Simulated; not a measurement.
Crystal: CoMo.

```xyz
2
Lattice="2.6949 0.0000 0.0000 -1.3475 2.3339 0.0000 0.0000 0.0000 4.1836" Properties=species:S:1:pos:R:3 pbc="T T T"
Mo    0.0000    1.5559    0.0000
Co    1.3475    0.7780    2.0918
```

The cell comes from a database or a generator and needn't be the stable form of this composition.

Alike in all runs: program unnamed; functional PBE; potentials or basis built-in PAW; cutoff 420 eV (not typed: the program's choice for these potentials); k mesh 11 × 11 × 7; occupations fermi-dirac, width 0.05 eV.

Starts and where they ended:

```csv
start,free energy over the lowest (meV/atom),net moment (μB),site or absolute moments (μB),gap
"collinear spin, ferromagnetic start of up to 2 μB",0.0,0.55,Mo -0.04; Co +0.63,none (metal or under the smearing width)
"collinear spin, random start of up to 1.76 μB",0.0,-0.55,Mo +0.04; Co -0.63,none (metal or under the smearing width)
"collinear spin, ferrimagnetic start of up to 1 μB",0.0,-0.55,Mo +0.04; Co -0.63,none (metal or under the smearing width)
"collinear spin, antiferromagnetic start of up to 2 μB",0.0,-0.55,Mo +0.04; Co -0.63,none (metal or under the smearing width)
no spin polarisation,3.4,-,-,none (metal or under the smearing width)
```

Allowing spin polarisation gains 3 meV/atom. A still lower state may exist.

Caveats: the starting moments weren't kept (some runs).

Cost: 5 timed runs behind this (PBE single point; inputs of 2 atoms) took 1.6 to 6.2 s of wall time each (median 6 s), on 2 threads of Arm Neoverse V2. Launch command: `dft run input.yaml --threads 2 --pin off --max-ram 5632MiB --backend cpu --events-out ev --progress --plain --runs-dir out`. The hosts were shared with other jobs. The program was a development build.
